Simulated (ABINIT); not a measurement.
# LuSi2 (P6/mmm) in ABINIT: equation of state

Aim: energy against volume of LuSi2 in PBE, for its equilibrium volume and stiffness.

Everything below comes from runs of ABINIT 10.8.3 (patched build). Logs are shortened: lines on timing, memory, paths and dates and some standing lists are left out, and cuts for length are marked. The log counts tension as positive stress, the text compression.

### 1 The structure

Symmetry: P6/mmm, No. 191, hexagonal system. The conventional cell has a = 3.750 Å, b = 3.750 Å, c = 4.050 Å, α = 90.00°, β = 90.00°, γ = 120.00°. Lu (site symmetry 6/mmm) has 12 Si at 2.96 Å as nearest neighbours. Si (site symmetry -6m2) has 3 Si at 2.17 Å as nearest neighbours.

### 2 Equation of state, PBE

run.abi

```
ndtset 7
getwfk -1
scalecart1 3*0.9795861087
scalecart2 3*0.9864848297
scalecart3 3*0.9932883884
scalecart4 3*1.0000000000
scalecart5 3*1.0066227096
scalecart6 3*1.0131594038
scalecart7 3*1.0196128224

pp_dirpath "./"
pseudos "Lu.GGA_PBE-JTH.xml, Si.GGA_PBE-JTH.xml"

acell 7.0864729673 7.0864729674 7.6533908047
rprim
     1.0000000000     0.0000000000     0.0000000000
    -0.5000000000     0.8660254038     0.0000000000
     0.0000000000     0.0000000000     1.0000000000
ntypat 2
znucl 71 14
natom 3
typat 1 2 2
xred
     0.0000000000     0.0000000000     0.0000000000
     0.6666666667     0.3333333333     0.5000000000
     0.3333333333     0.6666666667     0.5000000000

ecut 23.0
pawecutdg 45.0

kptopt 1
ngkpt 8 8 7
nshiftk 1
shiftk 0.0 0.0 0.0

ixc 11

nband 21
occopt 3
tsmear 0.05 eV

nstep 100
tolvrs 1.0e-9

iomode 3
prtwf 1
prtden 0
prteig 0
prtebands 0
```

Potentials or basis: JTH PAW PBE v2.0.

The run is started by

```bash
abinit run.abi > log 2>&1
```

run.abo:

```text
.Version 10.8.3 of ABINIT
 DATASET    1 : space group P6/m m m (#191); Bravais hP (primitive hexag.)
================================================================================
 Values of the parameters that define the memory need for DATASET  1.
     intxc =       0    ionmov =       0      iscf =      17    lmnmax =      32
     lnmax =       8     mgfft =      36  mpssoang =       4    mqgrid =    3001
     natom =       3  nloc_mem =       2    nspden =       1   nspinor =       1
    nsppol =       1      nsym =      24    n1xccc =       1    ntypat =       2
    occopt =       3   xclevel =       2
       mpw =        1668          nfft =       32400          nkpt =          40
 PAW method is used; the additional fine FFT grid is defined by:
   mgfftf=        48    nfftf =     97200
================================================================================
================================================================================
[... 71 lines left out ...]
 DATASET    7 : space group P6/m m m (#191); Bravais hP (primitive hexag.)
================================================================================
 Values of the parameters that define the memory need for DATASET  7.
     intxc =       0    ionmov =       0      iscf =      17    lmnmax =      32
     lnmax =       8     mgfft =      36  mpssoang =       4    mqgrid =    3001
     natom =       3  nloc_mem =       2    nspden =       1   nspinor =       1
    nsppol =       1      nsym =      24    n1xccc =       1    ntypat =       2
    occopt =       3   xclevel =       2
       mpw =        1879          nfft =       36864          nkpt =          40
 PAW method is used; the additional fine FFT grid is defined by:
   mgfftf=        48    nfftf =     97200
================================================================================
================================================================================

--------------------------------------------------------------------------------
------------- Echo of variables that govern the present computation ------------
--------------------------------------------------------------------------------
 -outvars: echo values of preprocessed input variables --------
            acell      7.0864729673E+00  7.0864729674E+00  7.6533908047E+00 Bohr
              amu      1.74967000E+02  2.80855000E+01
             ecut      2.30000000E+01 Hartree
           getwfk          -1
              ixc          11
           jdtset        1    2    3    4    5    6    7
         kptrlatt        8    0    0      0    8    0      0    0    7
          kptrlen1     5.24800872E+01
          kptrlen2     5.28496775E+01
          kptrlen3     5.32141695E+01
          kptrlen4     5.35737356E+01
          kptrlen5     5.39285389E+01
          kptrlen6     5.42787341E+01
          kptrlen7     5.46244678E+01
            natom           3
            nband          21
           ndtset           7
            ngfft1         30      30      36
            ngfft2         32      32      36
            ngfft3         32      32      36
            ngfft4         32      32      36
            ngfft5         32      32      36
            ngfft6         32      32      36
            ngfft7         32      32      36
          ngfftdg          45      45      48
             nkpt          40
            nstep         100
             nsym          24
           ntypat           2
           occopt           3
        pawecutdg      4.50000000E+01 Hartree
         pawxcdev           0
           prtden           0
        prtebands           0
           prteig           0
            rprim1     9.7958610870E-01  0.0000000000E+00  0.0000000000E+00
                      -4.8979305435E-01  8.4834645534E-01  0.0000000000E+00
                       0.0000000000E+00  0.0000000000E+00  9.7958610870E-01
            rprim2     9.8648482970E-01  0.0000000000E+00  0.0000000000E+00
                      -4.9324241485E-01  8.5432092298E-01  0.0000000000E+00
                       0.0000000000E+00  0.0000000000E+00  9.8648482970E-01
            rprim3     9.9328838840E-01  0.0000000000E+00  0.0000000000E+00
                      -4.9664419420E-01  8.6021297765E-01  0.0000000000E+00
                       0.0000000000E+00  0.0000000000E+00  9.9328838840E-01
            rprim4     1.0000000000E+00  0.0000000000E+00  0.0000000000E+00
                      -5.0000000000E-01  8.6602540380E-01  0.0000000000E+00
                       0.0000000000E+00  0.0000000000E+00  1.0000000000E+00
            rprim5     1.0066227096E+00  0.0000000000E+00  0.0000000000E+00
                      -5.0331135480E-01  8.7176083856E-01  0.0000000000E+00
                       0.0000000000E+00  0.0000000000E+00  1.0066227096E+00
            rprim6     1.0131594038E+00  0.0000000000E+00  0.0000000000E+00
                      -5.0657970190E-01  8.7742178179E-01  0.0000000000E+00
                       0.0000000000E+00  0.0000000000E+00  1.0131594038E+00
            rprim7     1.0196128224E+00  0.0000000000E+00  0.0000000000E+00
                      -5.0980641120E-01  8.8301060624E-01  0.0000000000E+00
                       0.0000000000E+00  0.0000000000E+00  1.0196128224E+00
          spgroup         191
           tolvrs      1.00000000E-09
           tsmear      1.83746611E-03 Hartree
            typat      1  2  2
           useylm           1
           xangst1     0.0000000000E+00  0.0000000000E+00  0.0000000000E+00
                       1.8367239525E+00  1.0604330685E+00  1.9836618688E+00
                      -1.7279099136E-11  2.1208661369E+00  1.9836618688E+00
           xangst2     0.0000000000E+00  0.0000000000E+00  0.0000000000E+00
                       1.8496590544E+00  1.0679011530E+00  1.9976317788E+00
                      -1.7400675362E-11  2.1358023060E+00  1.9976317788E+00
           xangst3     0.0000000000E+00  0.0000000000E+00  0.0000000000E+00
                       1.8624157270E+00  1.0752662213E+00  2.0114089851E+00
                      -1.7520969985E-11  2.1505324427E+00  2.0114089851E+00
           xangst4     0.0000000000E+00  0.0000000000E+00  0.0000000000E+00
                       1.8749999987E+00  1.0825317540E+00  2.0249999986E+00
                      -1.7638841196E-11  2.1650635080E+00  2.0249999986E+00
           xangst5     0.0000000000E+00  0.0000000000E+00  0.0000000000E+00
                       1.8874175792E+00  1.0897010475E+00  2.0384109855E+00
                      -1.7755925474E-11  2.1794020949E+00  2.0384109855E+00
           xangst6     0.0000000000E+00  0.0000000000E+00  0.0000000000E+00
                       1.8996738808E+00  1.0967772265E+00  2.0516477913E+00
[... 10 lines left out ...]
            xcart3     0.0000000000E+00  0.0000000000E+00  0.0000000000E+00
                       3.5194556565E+00  2.0319586708E+00  3.8010121091E+00
                      -3.3109834733E-11  4.0639173416E+00  3.8010121091E+00
            xcart4     0.0000000000E+00  0.0000000000E+00  0.0000000000E+00
                       3.5432364836E+00  2.0456885377E+00  3.8266954023E+00
                      -3.3332579039E-11  4.0913770754E+00  3.8266954023E+00
            xcart5     0.0000000000E+00  0.0000000000E+00  0.0000000000E+00
                       3.5667023099E+00  2.0592365388E+00  3.8520384947E+00
                      -3.3553836258E-11  4.1184730776E+00  3.8520384947E+00
            xcart6     0.0000000000E+00  0.0000000000E+00  0.0000000000E+00
                       3.5898633633E+00  2.0726085792E+00  3.8770524324E+00
                      -3.3771989984E-11  4.1452171584E+00  3.8770524324E+00
            xcart7     0.0000000000E+00  0.0000000000E+00  0.0000000000E+00
                       3.6127293515E+00  2.0858102637E+00  3.9017476997E+00
                      -3.3987231144E-11  4.1716205274E+00  3.9017476997E+00
             xred      0.0000000000E+00  0.0000000000E+00  0.0000000000E+00
                       6.6666666667E-01  3.3333333333E-01  5.0000000000E-01
                       3.3333333333E-01  6.6666666667E-01  5.0000000000E-01
            znucl       71.00000   14.00000

================================================================================

 chkinp: Checking input parameters for consistency, jdtset=   1.

 chkinp: Checking input parameters for consistency, jdtset=   2.
[... 40 lines left out ...]
 getcut: wavevector=  0.0000  0.0000  0.0000  ngfft=  45  45  48
         ecut(hartree)=     45.000   => boxcut(ratio)=   2.09898

--- Pseudopotential description ------------------------------------------------
- pspini: atom type   1  psp file is ./Lu.GGA_PBE-JTH.xml
 Pseudopotential format is: paw10
 basis_size (lnmax)=  8 (lmn_size= 32), orbitals=   0   0   1   1   2   2   3   3
 Spheres core radius: rc_sph= 2.50723334
 Shapefunction is SIN type: shapef(r)=[sin(pi*r/rshp)/(pi*r/rshp)]**2
 Radius for shape functions =  2.31030136
 Compensation charge density is not taken into account in XC energy/potential

- pspini: atom type   2  psp file is ./Si.GGA_PBE-JTH.xml
 Pseudopotential format is: paw10
 basis_size (lnmax)=  4 (lmn_size=  8), orbitals=   0   0   1   1
 Spheres core radius: rc_sph= 1.90944987
 Shapefunction is BESSEL type: shapef(r,l)=aa(1,l)*jl(q(1,l)*r)+aa(2,l)*jl(q(2,l)*r)
 Radius for shape functions =  1.60149249
 Compensation charge density is not taken into account in XC energy/potential

   2.77503811E+03                                ecore*ucvol(ha*bohr**3)
--------------------------------------------------------------------------------

[... 1474 lines left out ...]
-Cartesian components of stress tensor (GPa)         [Pressure=  8.3730E+00 GPa]
- sigma(1 1)= -1.50444578E+01  sigma(3 2)=  0.00000000E+00
- sigma(2 2)= -1.50444578E+01  sigma(3 1)=  0.00000000E+00
- sigma(3 3)=  4.97001290E+00  sigma(2 1)=  5.22108387E-09

== END DATASET(S) ==============================================================
================================================================================

 -outvars: echo values of variables after computation  --------
            acell      7.0864729673E+00  7.0864729674E+00  7.6533908047E+00 Bohr
           etotal1    -2.8560231354E+02
           etotal2    -2.8560840231E+02
           etotal3    -2.8561357415E+02
           etotal4    -2.8561790878E+02
           etotal5    -2.8562148489E+02
           etotal6    -2.8562436712E+02
           etotal7    -2.8562662253E+02
            fcart1    -0.0000000000E+00 -0.0000000000E+00 -0.0000000000E+00
                       5.4304324846E-28  4.0310507015E-28 -0.0000000000E+00
                      -5.4304324846E-28 -4.0310507015E-28 -0.0000000000E+00
            fcart2     5.1356725618E-29  2.9650819360E-29 -0.0000000000E+00
                      -4.1085380494E-28 -5.9301638722E-29 -0.0000000000E+00
                       3.5949707933E-28  2.9650819362E-29 -0.0000000000E+00
            fcart3    -2.5502478090E-29 -1.4723862590E-29 -0.0000000000E+00
                      -3.3153221518E-28 -1.0306703813E-28 -0.0000000000E+00
                       3.5703469327E-28  1.1779090072E-28 -0.0000000000E+00
            fcart4    -0.0000000000E+00 -0.0000000000E+00 -0.0000000000E+00
[... 52 lines left out ...]
           xangst3     0.0000000000E+00  0.0000000000E+00  0.0000000000E+00
                       1.8624157270E+00  1.0752662213E+00  2.0114089851E+00
                      -1.7520969985E-11  2.1505324427E+00  2.0114089851E+00
           xangst4     0.0000000000E+00  0.0000000000E+00  0.0000000000E+00
                       1.8749999987E+00  1.0825317540E+00  2.0249999986E+00
                      -1.7638841196E-11  2.1650635080E+00  2.0249999986E+00
           xangst5     0.0000000000E+00  0.0000000000E+00  0.0000000000E+00
                       1.8874175792E+00  1.0897010475E+00  2.0384109855E+00
                      -1.7755925474E-11  2.1794020949E+00  2.0384109855E+00
           xangst6     0.0000000000E+00  0.0000000000E+00  0.0000000000E+00
                       1.8996738808E+00  1.0967772265E+00  2.0516477913E+00
                      -1.7871367454E-11  2.1935544530E+00  2.0516477913E+00
           xangst7     0.0000000000E+00  0.0000000000E+00  0.0000000000E+00
                       1.9117740407E+00  1.1037632571E+00  2.0647159640E+00
                      -1.7985268171E-11  2.2075265141E+00  2.0647159640E+00
             xred      0.0000000000E+00  0.0000000000E+00  0.0000000000E+00
                       6.6666666667E-01  3.3333333333E-01  5.0000000000E-01
                       3.3333333333E-01  6.6666666667E-01  5.0000000000E-01
 Calculation completed.
```

Wall time 9.1 min (1 thread of Intel Xeon 6975P-C (Granite Rapids), shared host); peak memory 0.21 GiB.

What came out:

```
Equilibrium volume                        : 18.77 Å³/atom (rough: see the caveat)
Bulk modulus at fixed shape and positions : 100 GPa (rough)
```

Energy against volume, from the lowest point:
```tsv
volume (Å³/atom)	energy (meV/atom)
15.454	220.49
15.783	165.27
16.112	118.35
16.441	79.04
16.770	46.60
17.099	20.46
17.427	0.00
```

Caveat: pressures at fixed basis lie under the slope of the energies; the minimum lies near or beyond the end of the volumes run; the cell was scaled at fixed shape and fractional positions, which overstates the stiffness of a crystal with free parameters, most of all of layers and chains.
